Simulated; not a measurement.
Input:

```yaml
crystal:
  lattice:
    - [0.0, 4.3842, 4.3842]
    - [4.3842, 0.0, 4.3842]
    - [4.3842, 4.3842, 0.0]
  atoms:
    - { symbol: Mg, position: [0.0, 0.0, 0.0] }
    - { symbol: O, position: [0.25, 0.25, 0.25] }
    - { symbol: Mg, position: [0.0, 0.0, 0.5] }
    - { symbol: O, position: [0.25, 0.25, 0.75] }
    - { symbol: Mg, position: [0.0, 0.5, 0.0] }
    - { symbol: O, position: [0.25, 0.75, 0.25] }
    - { symbol: Mg, position: [0.0, 0.5, 0.5] }
    - { symbol: O, position: [0.25, 0.75, 0.75] }
    - { symbol: Mg, position: [0.5, 0.0, 0.0] }
    - { symbol: O, position: [0.75, 0.25, 0.25] }
    - { symbol: Mg, position: [0.5, 0.0, 0.5] }
    - { symbol: O, position: [0.75, 0.25, 0.75] }
    - { symbol: Mg, position: [0.5, 0.5, 0.0] }
    - { symbol: O, position: [0.75, 0.75, 0.25] }
    - { symbol: Mg, position: [0.5, 0.5, 0.5] }
    - { symbol: O, position: [0.75, 0.75, 0.75] }
    - { symbol: Au, position: [0.6327386, 0.1212653, 0.1247052], spin: 1.0 }
magnetization:
  spin_polarized: true
basis:
  ecutwfc: 420.0
kpoints:
  mp_grid: { grid: [2, 2, 2] }
hamiltonian:
  xc: lda
  pseudopotentials: { kind: paw, paw: { folder: soft_1 } }
scf:
  occupations: { method: gaussian, width: 0.02 }
  lower_state_search: "off"
relax:
  f_tol: 0.03
  max_steps: 60
  adjacent_minimum: "off"
output:
  write_density: true
  write_potential: true
  elf: true
  volumetric_format: npy
```

Command:

```bash
$ dft run input.yaml --threads 2 --pin off --max-ram 5120MiB --backend cpu --events-out ev --progress --plain --runs-dir out
```

Hardware: 2 threads of Arm Neoverse V2 (shared host).

**Question.** Roughly how long does this run take, and how much memory?

**Answer.** 79 s, with a peak of 0.56 GiB, for 13 ionic steps.
